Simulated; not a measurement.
# TiRh: energy over two strains

How does the energy of TiRh (P4/mmm, No. 123; 2 atoms in the cell) change over two coordinates at once? A grid of runs gives the map.

Program: an electronic-structure code. Level of theory: DFT r2SCAN, scalar-relativistic, plane waves, PAW. These are calculated values, not measurements.

1 further run of the same task is left out (set aside as unsound or not needed).

## 1. The system as given

Symmetry: P4/mmm, No. 123, tetragonal system. Conventional cell: a = 2.988 Å, b = 2.988 Å, c = 3.350 Å, α = 90.00°, β = 90.00°, γ = 90.00°. Around Ti (site symmetry 4/mmm) lie 8 Rh at 2.70 Å and 4 Ti at 2.99 Å. Rh (site symmetry 4/mmm) is surrounded by 8 Ti at 2.70 Å and 4 Rh at 2.99 Å.

Structure file:

```
Ti Rh
1.0
     2.98800    0.00000    0.00000
     0.00000    2.98800    0.00000
     0.00000    0.00000    3.35000
Ti Rh
1 1
Direct
  0.50000 0.50000 0.50000
  0.00000 0.00000 0.00000
```

The structure comes from the Crystallography Open Database.

## 2. Probe: one point at the start

File input.yaml:

```yaml
crystal:
  lattice:
    - [2.988, 0.0, 0.0]
    - [0.0, 2.988, 0.0]
    - [0.0, 0.0, 3.35]
  atoms:
    - { symbol: Ti, position: [0.5, 0.5, 0.5] }
    - { symbol: Rh, position: [0.0, 0.0, 0.0] }
basis:
  ecutwfc: 520.0
kpoints:
  mp_grid: { grid: [6, 6, 6] }
hamiltonian:
  xc: r2scan
scf:
  occupations: { method: gaussian, width: 0.1 }
output:
  forces: true
  stress: true
  eigenvalues: true
```

Launch:

```
dft run input.yaml --threads 1 --pin off --max-ram 2048MiB --backend cpu --events-out ev --progress --plain --runs-dir out
```

Output, shortened:

```text
[...]
SCF converged after 8 iterations
Free energy (F): -8921.203589 eV
[...]
E sigma→0 (E₀):  -8921.194939 eV
Entropy (-TS):   -0.017299 eV (-8.650 meV/atom)
Fermi energy:    18.505600 eV
[...]
--- Forces (eV/Å), atoms counted from 1 ---
  atom   1  Ti     0.00000000     0.00000000     0.00000000
  atom   2  Rh    -0.00000000     0.00000000     0.00000000
[...]
--- Stress (GPa, compression-positive) ---
       -3.011597       0.000000       0.000000
        0.000000      -3.011597       0.000000
        0.000000       0.000000      -2.755724
  P = ⅓ Tr σ = -2.9263 GPa (-29.263 kbar)
--- Band table (eV; the first three rows and the last of 40) ---
  k-point 0: bands = ["-62.7416", "-41.4779", "-29.8124", "-29.7729", "-29.7729", "-16.6042", "-16.5040", "-16.5040", "10.5876", "12.9895", "13.1470", "15.8503", "15.8503", "16.5383", "18.8482", "19.7955", "21.0990", "21.1513", "21.1513"]
[...]
```

Run time: 2 s. Hardware: 1 thread of Intel Xeon 6975P-C (Granite Rapids), shared host; peak memory 0.41 GiB.

The probe gives pressure -2.9 GPa, largest force 0.00 eV/Å, gap on this mesh none (metal). By this gap the next run takes a mesh of 14×14×12.

## 3. Relaxing cell and atoms

input.yaml, as its differences from that of step 2:

```diff
@@ -11,3 +11,3 @@
 kpoints:
-  mp_grid: { grid: [6, 6, 6] }
+  mp_grid: { grid: [14, 14, 12] }
 hamiltonian:
@@ -20 +20,6 @@
   eigenvalues: true
+relax:
+  adjacent_minimum: "off"
+  f_tol: 0.005
+  max_steps: 80
+  cell: { stress_tol: 0.05 }
```

Launch:

```
dft run input.yaml --threads 1 --pin off --max-ram 2048MiB --backend cpu --events-out ev --progress --plain --runs-dir out
```

Output:

```text
Warning: RAYON_NUM_THREADS=1 ignored (pool sized by the plan → 1); use --threads N
Engine: dft, x86_64-unknown-linux-gnu
Pseudopotentials: kind: paw
Pseudopotential: Ti, paw, valence charge 12, recommended cutoff 500 eV (meta_gga), Ti.paw
Pseudopotential: Rh, paw, valence charge 17, recommended cutoff 500 eV (meta_gga), Rh.paw
Functional definition: r2SCAN
  parameter k0 = 0.174
  parameter k1 = 0.065
  parameter a1 = 4.9479
  exchange = r2scan_x(k0 = k0, k1 = k1, a1 = a1)
  correlation = r2scan_c
Crystal: 2 atoms, lattice volume = 29.909 Å³
Basis set: ecut = 520 eV, 821 PW (Γ), exchange–correlation on 96×96×100 points (64 copies of the dense FFT grid, shifted against one another)
Bands: 19, of which v1, the nominal top of the filled ones, is band 15 counted from 1 (14 counted from 0)
Symmetry: 16 space group operations
Space group: P4/mmm (ITA 123), of the structure as read, at distance tolerance 3.1e-5 Å
k-points: 252 of 2352
Non-local potential: Ti, projectors of the file, l = 0: 3, l = 1: 2, l = 2: 3, l = 3: 1
Non-local potential: Rh, projectors of the file, l = 0: 3, l = 1: 2, l = 2: 2, l = 3: 1
PAW form: soft (Blöchl's): semilocal exchange-correlation on the pseudo side does not see the compensation charge
PAW frozen core: Ti, regenerated for the run's functional (the file was generated under x = pbe(κ = 0.804, μ = 0.2195149727645171), c = pbe(β = 0.06672455060314922))
PAW frozen core: Rh, regenerated for the run's functional (the file was generated under x = pbe(κ = 0.804, μ = 0.2195149727645171), c = pbe(β = 0.06672455060314922))
PAW one-centre angular grid: Ti, 590 points (default); XC on 160 Gauss nodes
PAW one-centre angular grid: Rh, 590 points (default); XC on 160 Gauss nodes
Initial density: superposition of atomic densities (neutral atoms: chi_scale 0, normalization atom), corrected by the library's trained network
Initial wavefunctions: pseudopotential atomic-orbital guess
Functional: x = r2scan, c = r2scan; τ floored in thin density (d = 2e-4 eV/Å³)
SCF iter   1: F=—  HF=-8921.251075 eV  |F-HF|=—  |Δ(HF+E_count)|=         —  Δρ=2.85e-2  dr2=3.98e-1  dr2_τ=2.72e-2  ethr=1.77e-3  ⟨swp⟩=4.2  Hψ=18775  notcnv=0
preconditioner: auto → none  [metal: Δε(μ)=0.005 eV  Ē_g=5.138 eV  σ=0.100 eV  W_gap=0.03  n_scr=6 (ndim 8)  ℏωp=24.5 eV  f_vac=0.000  D(μ)=2.64/eV (n_scr^D=28)  sad-step TF]
SCF iter   2: F=—  HF=-8921.245381 eV  |F-HF|=—  |Δ(HF+E_count)|=   5.69e-3  Δρ=2.23e-2  dr2=1.76e-1  dr2_τ=3.17e-2  ethr=1.37e-3  ⟨swp⟩=2.0  Hψ=7788  notcnv=0  defer=35
SCF iter   3: F=—  HF=-8921.234563 eV  |F-HF|=—  |Δ(HF+E_count)|=   1.08e-2  Δρ=3.74e-3  dr2=3.22e-3  dr2_τ=2.10e-4  ethr=6.07e-4  ⟨swp⟩=2.1  Hψ=6180  notcnv=0  defer=35
SCF iter   4: F=—  HF=-8921.235465 eV  |F-HF|=—  |Δ(HF+E_count)|=   9.01e-4  Δρ=3.60e-3  dr2=3.65e-3  dr2_τ=3.62e-4  ethr=1.11e-5  ⟨swp⟩=2.0  Hψ=6203  notcnv=0  defer=35
SCF iter   5: F=—  HF=-8921.235554 eV  |F-HF|=—  |Δ(HF+E_count)|=   8.96e-5  Δρ=5.10e-4  dr2=1.89e-5  dr2_τ=3.65e-6  ethr=1.11e-5  ⟨swp⟩=2.1  Hψ=6221  notcnv=0  defer=35
SCF iter   6: F=—  HF=-8921.235575 eV  |F-HF|=—  |Δ(HF+E_count)|=   2.04e-5  Δρ=1.22e-4  dr2=2.60e-6  dr2_τ=2.12e-7  ethr=6.51e-8  ⟨swp⟩=2.6  Hψ=8705  notcnv=0  defer=35
SCF iter   7: F=—  HF=-8921.235575 eV  |F-HF|=—  |Δ(HF+E_count)|=   3.97e-7  Δρ=3.48e-5  dr2=1.18e-7  dr2_τ=8.42e-9  ethr=8.95e-9  ⟨swp⟩=2.6  Hψ=7654  notcnv=0  defer=35
SCF iter   8: F=-8921.235575 eV  HF=-8921.235575 eV  |F-HF|=6.84e-10  |Δ(HF+E_count)|=   1.14e-7  Δρ=7.47e-6  dr2=9.02e-9  dr2_τ=5.18e-10  ethr=3.45e-10  ⟨swp⟩=4.5  Hψ=15271  notcnv=0
SCF 1 converged in 8 iterations: F = -8921.235575 eV  dr2 = 9.02e-9
relax step   1: F+E_penalty+E_count = -8921.23557541 eV  Δ(F+E_penalty+E_count) = +0.000e0 eV  max|allowed force component| = 1.006e-29 eV/Å  Δτ_max = 0.0000 Å  P = -3.105 GPa  Ω = 29.909 Å³  (8 SCF iters, dr2 threshold 1.00e-7 eV, accepted)
Crystal: 2 atoms, lattice volume = 29.001 Å³
Basis set: ecut = 520 eV, 813 PW (Γ), exchange–correlation on 96×96×100 points (64 copies of the dense FFT grid, shifted against one another)
Initial density: handed on by an earlier stage of this run
Initial wavefunctions: those handed on with the density
iter 1 solved again at ethr=3.11e-4 eV; its pass at ethr=3.10e-3 eV (dr2=9.02e-2 eV) is discarded
SCF iter   1: F=—  HF=-8921.196674 eV  |F-HF|=—  |Δ(HF+E_count)|=         —  Δρ=1.33e-2  dr2=8.42e-2  dr2_τ=3.86e-2  ethr=3.11e-4  ⟨swp⟩=1.0  Hψ=24919  notcnv=0
preconditioner: auto → none  [metal: Δε(μ)=0.003 eV  Ē_g=5.033 eV  σ=0.100 eV  W_gap=0.02  n_scr=6 (ndim 8)  ℏωp=24.9 eV  f_vac=0.000  D(μ)=2.95/eV (n_scr^D=32)]
SCF iter   2: F=—  HF=-8921.339491 eV  |F-HF|=—  |Δ(HF+E_count)|=   1.43e-1  Δρ=4.46e-2  dr2=9.23e-1  dr2_τ=5.12e-2  ethr=2.90e-4  ⟨swp⟩=2.1  Hψ=9046  notcnv=0  recentre
SCF iter   3: F=—  HF=-8921.238202 eV  |F-HF|=—  |Δ(HF+E_count)|=   1.01e-1  Δρ=1.70e-3  dr2=4.14e-4  dr2_τ=7.31e-5  ethr=2.90e-4  ⟨swp⟩=2.2  Hψ=9293  notcnv=0  defer=33
SCF iter   4: F=—  HF=-8921.238306 eV  |F-HF|=—  |Δ(HF+E_count)|=   1.04e-4  Δρ=9.96e-4  dr2=2.90e-4  dr2_τ=2.45e-5  ethr=1.43e-6  ⟨swp⟩=2.2  Hψ=7425  notcnv=0  defer=33
SCF iter   5: F=—  HF=-8921.238324 eV  |F-HF|=—  |Δ(HF+E_count)|=   1.80e-5  Δρ=4.94e-4  dr2=8.85e-5  dr2_τ=2.29e-6  ethr=1.00e-6  ⟨swp⟩=1.0  Hψ=4748  notcnv=0  defer=33
SCF iter   6: F=—  HF=-8921.238322 eV  |F-HF|=—  |Δ(HF+E_count)|=   1.65e-6  Δρ=1.45e-4  dr2=8.72e-6  dr2_τ=1.79e-7  ethr=3.05e-7  ⟨swp⟩=1.0  Hψ=4751  notcnv=0  defer=33
SCF iter   7: F=—  HF=-8921.238321 eV  |F-HF|=—  |Δ(HF+E_count)|=   5.75e-7  Δρ=2.50e-5  dr2=2.38e-7  dr2_τ=7.95e-9  ethr=3.01e-8  ⟨swp⟩=1.4  Hψ=4890  notcnv=0  defer=33
SCF iter   8: F=-8921.238321 eV  HF=-8921.238321 eV  |F-HF|=4.77e-9  |Δ(HF+E_count)|=   4.78e-9  Δρ=3.92e-6  dr2=5.79e-9  dr2_τ=3.27e-10  ethr=6.90e-10  ⟨swp⟩=4.5  Hψ=14741  notcnv=0
SCF 2 converged in 8 iterations: F = -8921.238321 eV  dr2 = 5.79e-9
relax step   2: F+E_penalty+E_count = -8921.23832141 eV  Δ(F+E_penalty+E_count) = -2.746e-3 eV  max|allowed force component| = 4.733e-30 eV/Å  Δτ_max = 0.0000 Å  P = +3.129 GPa  Ω = 29.001 Å³  energy of the carried Pulay correction = +3.503e-4 eV  (8 SCF iters, dr2 threshold 2.00e-7 eV, accepted)
Crystal: 2 atoms, lattice volume = 29.422 Å³
iter 1 solved again at ethr=5.33e-5 eV; its pass at ethr=3.10e-3 eV (dr2=1.55e-2 eV) is discarded
SCF iter   1: F=—  HF=-8921.234267 eV  |F-HF|=—  |Δ(HF+E_count)|=         —  Δρ=5.75e-3  dr2=1.59e-2  dr2_τ=7.17e-3  ethr=5.33e-5  ⟨swp⟩=1.0  Hψ=24690  notcnv=0
preconditioner: auto → none  [metal: Δε(μ)=0.011 eV  Ē_g=5.009 eV  σ=0.100 eV  W_gap=0.06  n_scr=6 (ndim 8)  ℏωp=24.7 eV  f_vac=0.000  D(μ)=2.93/eV (n_scr^D=28)]
SCF iter   2: F=—  HF=-8921.262831 eV  |F-HF|=—  |Δ(HF+E_count)|=   2.86e-2  Δρ=2.12e-2  dr2=2.13e-1  dr2_τ=1.14e-2  ethr=5.33e-5  ⟨swp⟩=2.0  Hψ=9079  notcnv=0  recentre
SCF iter   3: F=—  HF=-8921.242350 eV  |F-HF|=—  |Δ(HF+E_count)|=   2.05e-2  Δρ=6.39e-4  dr2=8.39e-5  dr2_τ=9.93e-6  ethr=5.33e-5  ⟨swp⟩=2.1  Hψ=8150  notcnv=0
SCF iter   4: F=—  HF=-8921.242353 eV  |F-HF|=—  |Δ(HF+E_count)|=   3.16e-6  Δρ=4.31e-4  dr2=1.88e-5  dr2_τ=4.74e-6  ethr=2.89e-7  ⟨swp⟩=1.6  Hψ=6955  notcnv=0
SCF iter   5: F=—  HF=-8921.242370 eV  |F-HF|=—  |Δ(HF+E_count)|=   1.77e-5  Δρ=1.55e-4  dr2=5.51e-6  dr2_τ=4.10e-7  ethr=6.48e-8  ⟨swp⟩=2.0  Hψ=8309  notcnv=0
SCF iter   6: F=—  HF=-8921.242369 eV  |F-HF|=—  |Δ(HF+E_count)|=   1.44e-6  Δρ=6.63e-5  dr2=1.19e-6  dr2_τ=6.32e-8  ethr=1.90e-8  ⟨swp⟩=2.5  Hψ=6558  notcnv=0
SCF iter   7: F=-8921.242369 eV  HF=-8921.242369 eV  |F-HF|=9.20e-8  |Δ(HF+E_count)|=   2.46e-7  Δρ=2.15e-5  dr2=1.26e-7  dr2_τ=5.90e-9  ethr=6.90e-10  ⟨swp⟩=3.1  Hψ=18360  notcnv=0
SCF 3 converged in 7 iterations: F = -8921.242369 eV  dr2 = 1.26e-7
relax step   3: F+E_penalty+E_count = -8921.24236861 eV  Δ(F+E_penalty+E_count) = -4.047e-3 eV  max|allowed force component| = 8.283e-30 eV/Å  Δτ_max = 0.0000 Å  P = +0.075 GPa  Ω = 29.422 Å³  energy of the carried Pulay correction = +1.842e-4 eV  (7 SCF iters, dr2 threshold 2.00e-7 eV, accepted)
Crystal: 2 atoms, lattice volume = 29.431 Å³
iter 1 solved again at ethr=2.12e-7 eV; its pass at ethr=3.10e-3 eV (dr2=6.14e-5 eV) is discarded
SCF iter   1: F=—  HF=-8921.241975 eV  |F-HF|=—  |Δ(HF+E_count)|=         —  Δρ=4.04e-4  dr2=2.69e-5  dr2_τ=5.93e-4  ethr=2.12e-7  ⟨swp⟩=3.1  Hψ=26700  notcnv=0
preconditioner: auto → none  [metal: Δε(μ)=0.017 eV  Ē_g=4.991 eV  σ=0.100 eV  W_gap=0.10  n_scr=6 (ndim 8)  ℏωp=24.7 eV  f_vac=0.000  D(μ)=2.96/eV (n_scr^D=32)]
SCF iter   2: F=—  HF=-8921.242545 eV  |F-HF|=—  |Δ(HF+E_count)|=   5.70e-4  Δρ=3.40e-4  dr2=3.39e-5  dr2_τ=2.10e-6  ethr=9.26e-8  ⟨swp⟩=2.0  Hψ=8536  notcnv=0
SCF iter   3: F=—  HF=-8921.242552 eV  |F-HF|=—  |Δ(HF+E_count)|=   7.38e-6  Δρ=4.57e-4  dr2=8.12e-5  dr2_τ=4.61e-6  ethr=9.26e-8  ⟨swp⟩=2.0  Hψ=6484  notcnv=0  recentre
SCF iter   4: F=—  HF=-8921.242546 eV  |F-HF|=—  |Δ(HF+E_count)|=   6.06e-6  Δρ=1.57e-4  dr2=4.31e-6  dr2_τ=4.94e-7  ethr=9.26e-8  ⟨swp⟩=2.0  Hψ=6258  notcnv=0
SCF iter   5: F=-8921.242548 eV  HF=-8921.242548 eV  |F-HF|=5.66e-8  |Δ(HF+E_count)|=   1.51e-6  Δρ=3.02e-5  dr2=1.06e-7  dr2_τ=1.24e-8  ethr=6.90e-10  ⟨swp⟩=3.1  Hψ=19393  notcnv=0
SCF 4 converged in 5 iterations: F = -8921.242548 eV  dr2 = 1.06e-7
relax step   4: F+E_penalty+E_count = -8921.24254788 eV  Δ(F+E_penalty+E_count) = -1.793e-4 eV  max|allowed force component| = 1.775e-30 eV/Å  Δτ_max = 0.0000 Å  P = +0.002 GPa  Ω = 29.431 Å³  energy of the carried Pulay correction = +1.794e-4 eV  (5 SCF iters, dr2 threshold 2.00e-7 eV, accepted)
iter 1 solved again at ethr=3.04e-8 eV; its pass at ethr=3.10e-3 eV (dr2=8.81e-6 eV) is discarded
SCF iter   1: F=—  HF=-8921.242490 eV  |F-HF|=—  |Δ(HF+E_count)|=         —  Δρ=1.61e-4  dr2=4.52e-6  dr2_τ=7.38e-5  ethr=3.04e-8  ⟨swp⟩=3.2  Hψ=26148  notcnv=0
preconditioner: auto → none  [metal: Δε(μ)=0.021 eV  Ē_g=4.991 eV  σ=0.100 eV  W_gap=0.12  n_scr=6 (ndim 8)  ℏωp=24.7 eV  f_vac=0.000  D(μ)=2.97/eV (n_scr^D=32)]
SCF iter   2: F=—  HF=-8921.242564 eV  |F-HF|=—  |Δ(HF+E_count)|=   7.39e-5  Δρ=2.29e-4  dr2=2.23e-5  dr2_τ=1.24e-6  ethr=1.56e-8  ⟨swp⟩=2.0  Hψ=8539  notcnv=0  recentre
SCF iter   3: F=—  HF=-8921.242562 eV  |F-HF|=—  |Δ(HF+E_count)|=   1.66e-6  Δρ=1.38e-4  dr2=4.89e-6  dr2_τ=3.18e-7  ethr=1.56e-8  ⟨swp⟩=2.0  Hψ=6505  notcnv=0
SCF iter   4: F=—  HF=-8921.242563 eV  |F-HF|=—  |Δ(HF+E_count)|=   3.41e-7  Δρ=5.06e-5  dr2=2.96e-7  dr2_τ=6.63e-8  ethr=1.56e-8  ⟨swp⟩=1.4  Hψ=5046  notcnv=0
SCF iter   5: F=—  HF=-8921.242563 eV  |F-HF|=—  |Δ(HF+E_count)|=   2.02e-7  Δρ=1.61e-5  dr2=3.24e-8  dr2_τ=1.89e-9  ethr=1.02e-9  ⟨swp⟩=2.2  Hψ=6889  notcnv=0
SCF iter   6: F=-8921.242563 eV  HF=-8921.242563 eV  |F-HF|=1.54e-9  |Δ(HF+E_count)|=   2.65e-8  Δρ=4.32e-6  dr2=1.82e-9  dr2_τ=2.95e-10  ethr=7.77e-11  ⟨swp⟩=4.0  Hψ=14634  notcnv=0
SCF 5 converged in 6 iterations: F = -8921.242563 eV  dr2 = 1.82e-9
relax step   5: F+E_penalty+E_count = -8921.24256305 eV  Δ(F+E_penalty+E_count) = -1.517e-5 eV  max|allowed force component| = 1.602e-29 eV/Å  Δτ_max = 0.0000 Å  P = +0.001 GPa  Ω = 29.431 Å³  energy of the carried Pulay correction = +1.790e-4 eV  (6 SCF iters, dr2 threshold 2.25e-8 eV, accepted)
Basis set: ecut = 520 eV, 813 PW (Γ), exchange–correlation on 96×96×108 points (64 copies of the dense FFT grid, shifted against one another)
Initial wavefunctions: pseudopotential atomic-orbital guess (no wavefunctions were taken with the density)
iter 1 solved again at ethr=4.41e-9 eV; its pass at ethr=3.10e-3 eV (dr2=1.28e-6 eV) is discarded
SCF iter   1: F=—  HF=-8921.242308 eV  |F-HF|=—  |Δ(HF+E_count)|=         —  Δρ=2.65e-4  dr2=4.44e-7  dr2_τ=9.80e-7  ethr=4.41e-9  ⟨swp⟩=3.9  Hψ=34900  notcnv=0
preconditioner: auto → none  [metal: Δε(μ)=0.020 eV  Ē_g=4.992 eV  σ=0.100 eV  W_gap=0.11  n_scr=6 (ndim 8)  ℏωp=24.7 eV  f_vac=0.000  D(μ)=2.97/eV (n_scr^D=32)]
SCF iter   2: F=—  HF=-8921.242377 eV  |F-HF|=—  |Δ(HF+E_count)|=   6.91e-5  Δρ=1.33e-4  dr2=2.34e-7  dr2_τ=2.10e-6  ethr=1.53e-9  ⟨swp⟩=2.0  Hψ=6436  notcnv=0
SCF iter   3: F=—  HF=-8921.242399 eV  |F-HF|=—  |Δ(HF+E_count)|=   2.15e-5  Δρ=8.71e-5  dr2=2.33e-6  dr2_τ=4.43e-7  ethr=8.06e-10  ⟨swp⟩=2.2  Hψ=7816  notcnv=0  recentre
SCF iter   4: F=—  HF=-8921.242402 eV  |F-HF|=—  |Δ(HF+E_count)|=   3.38e-6  Δρ=1.55e-5  dr2=1.41e-8  dr2_τ=2.46e-8  ethr=8.06e-10  ⟨swp⟩=2.0  Hψ=6596  notcnv=0
SCF iter   5: F=—  HF=-8921.242402 eV  |F-HF|=—  |Δ(HF+E_count)|=   2.86e-7  Δρ=3.61e-6  dr2=9.20e-10  dr2_τ=7.97e-10  ethr=4.87e-11  ⟨swp⟩=2.0  Hψ=6051  notcnv=0
SCF iter   6: F=—  HF=-8921.242402 eV  |F-HF|=—  |Δ(HF+E_count)|=   1.12e-8  Δρ=7.34e-7  dr2=7.56e-11  dr2_τ=6.18e-12  ethr=3.17e-12  ⟨swp⟩=2.0  Hψ=7370  notcnv=0
SCF iter   7: F=-8921.242402 eV  HF=-8921.242402 eV  |F-HF|=3.64e-12  |Δ(HF+E_count)|=  1.62e-10  Δρ=1.07e-7  dr2=4.19e-12  dr2_τ=4.87e-13  ethr=1.00e-12  ⟨swp⟩=5.9  Hψ=19030  notcnv=0
SCF 6 converged in 7 iterations: F = -8921.242402 eV  dr2 = 4.19e-12
relax step   6: F+E_penalty+E_count = -8921.24240244 eV  Δ(F+E_penalty+E_count) = +1.606e-4 eV  max|allowed force component| = 1.666e-29 eV/Å  Δτ_max = 0.0000 Å  P = -0.003 GPa  Ω = 29.431 Å³  stress off target by 8.49e-3 GPa  SCF on the basis re-selected at this cell (its energy is not comparable with the rows above)  (7 SCF iters)
basis re-selected at this cell: Δ(F+E_penalty+E_count) = +1.606e-4 eV, ΔP = -0.005 GPa vs the last step (what re-selecting the basis moved, of the pressure what is left beyond the Pulay correction that the steps carried, after the strain that the cell walked since its last selection, with what the two solves' SCF thresholds leave and, on support functions, any second-order correction that the steps lacked; it is no measure of the basis error at this ecutwfc). The dense FFT grid was sized anew with the basis: this SCF ran on 24×24×27 points, the steps before it on 24×24×25, so part of this shift can come from that change (see relax.cell in the input reference). This SCF's stress stands 8.49e-3 GPa from its target on what of the cell is left free (relax.cell.stress_tol is 5.00e-2 GPa) and its largest allowed force component is 1.67e-29 eV/Å (relax.f_tol is 5.00e-3 eV/Å): within both
SCF converged after 7 iterations
Free energy (F): -8921.242402 eV
Harris-Foulkes:  -8921.242402 eV  (|F-HF|=3.64e-12)
Internal energy: -8921.227550 eV  (E = F + TS)
E sigma→0 (E₀):  -8921.234976 eV
Entropy (-TS):   -0.014852 eV (-7.426 meV/atom)
Fermi energy:    18.795870 eV
--- Per-component energies (eV) ---
  E_band       = -280.851172
  E_kinetic    = 846.858997
  E_local      = -2445.225570  (includes V_loc(G=0)·N_el)
  E_nonlocal   = 360.981314
  E_hartree    = 914.511022
  E_xc         = -311.005866
  E_vxc        = -449.347992  (∫ρ·V_xc dr)
  E_paw        = -4660.374127  (= ΣΔE_a)
  E_vpaw       = -453.992733  (= ΣTr[D̂ρ^β])
  E_aug_tail   = 0.000505  (compensation charges beyond the density's cutoff)
  E_vtau       = 30.852277  (kinetic-family band-sum trace: ∫τ·v_τ [+ j·A + Jᵃ·Aᵃ] dr)
  E_ewald      = -3626.350408
  E_core_change = -0.623417  (= ΣΔE_core)
  E_smearing   = -0.014852  (= −TS)
  E_closure    = 0.000000  (closes the sum)
  Σ components = -8921.242402   (vs F -8921.242402, Δ=0.00e0)
--- Forces (eV/Å), atoms counted from 1 ---
  atom   1  Ti     0.00000000    -0.00000000     0.00000000
  atom   2  Rh    -0.00000000     0.00000000     0.00000000
  max |Σ_I F_I| component: 2.03e-29 eV/Å
--- Stress (GPa, compression-positive) ---
       -0.008493      -0.000000       0.000000
       -0.000000      -0.008493      -0.000000
        0.000000      -0.000000       0.007279
  P = ⅓ Tr σ = -0.0032 GPa (-0.032 kbar)
--- Band table (eV; the first three rows and the last of 252) ---
  k-point 0: bands = ["-62.4134", "-41.1086", "-29.4849", "-29.4377", "-29.4377", "-16.2424", "-16.1191", "-16.1191", "10.8776", "13.2192", "13.4118", "16.1618", "16.1618", "16.9798", "19.0795", "20.1972", "21.5039", "21.5795", "21.5795"]
  k-point 1: bands = ["-62.4133", "-41.1084", "-29.4865", "-29.4374", "-29.4374", "-16.2499", "-16.1194", "-16.1194", "10.9975", "13.2888", "13.4593", "16.1725", "16.1725", "17.0013", "18.9838", "20.1663", "21.4272", "21.4272", "21.4678"]
  k-point 2: bands = ["-62.4129", "-41.1081", "-29.4910", "-29.4366", "-29.4366", "-16.2704", "-16.1202", "-16.1202", "11.3461", "13.4863", "13.5965", "16.2045", "16.2045", "17.0619", "18.7174", "20.0518", "21.0419", "21.0419", "21.3677"]
  k-point 251: bands = ["-62.3857", "-41.0320", "-29.5829", "-29.5829", "-29.4840", "-16.4110", "-16.4110", "-16.2787", "14.0989", "14.6325", "14.6325", "16.5709", "17.1652", "17.1652", "17.6639", "18.5053", "21.2192", "21.8877", "28.0534"]
--- Relaxed structure (5 steps of the walk, 5 accepted, 1 SCFs on fresh bases) ---
  F+E_penalty+E_count = -8921.24240244 eV   max|allowed force component| = 1.666e-29 eV/Å   (the final SCF, on the basis selected at the relaxed cell)
  cell:  # Å, volume = 29.4312 Å³
    - [2.948965311972945, -9.153619514794138e-34, 0.0]
    - [-9.153619514794138e-34, 2.948965311972945, 0.0]
    - [0.0, 0.0, 3.3842943332539517]
  atoms:
    - { symbol: Ti, position: [0.5, 0.5, 0.5000000000000001] }
    - { symbol: Rh, position: [-8.056935844993457e-36, 1.5106754709362732e-36, 0.0] }
```

Wall time 53 s (1 thread of Intel Xeon 6975P-C (Granite Rapids), shared host); peak memory 0.58 GiB.

The steps of the relaxation:

```
step  E - E(step 1) (eV/cell)  largest force component (eV/Å)  pressure (GPa)  volume (Å³)
   1                   0.0000                          0.0000           -3.10        29.91
   2                  -0.0027                          0.0000            3.13        29.00
   3                  -0.0068                          0.0000            0.07        29.42
   4                  -0.0070                          0.0000            0.00        29.43
   5                  -0.0070                          0.0000            0.00        29.43
   6                  -0.0068                          0.0000            0.00        29.43
```

Step 1 is the start. Step 6 repeats the geometry before it on a plane-wave basis chosen anew for that cell, so its energy need not be comparable with the rows above.

|  | before | after | change |
| --- | --- | --- | --- |
| a (Å) | 2.988 | 2.949 | -1.3 % |
| b (Å) | 2.988 | 2.949 | -1.3 % |
| c (Å) | 3.350 | 3.384 | +1.0 % |
| volume (Å³/atom) | 14.95 | 14.72 | -1.6 % |
| shortest distance (Å) | 2.696 | 2.685 | -0.4 % |
| space group (0.01 Å) | P4/mmm | P4/mmm | same |

Forces and stress were held to the start's 16 operations: a distortion of lower symmetry was not tested.

[end of part 1 of 2]
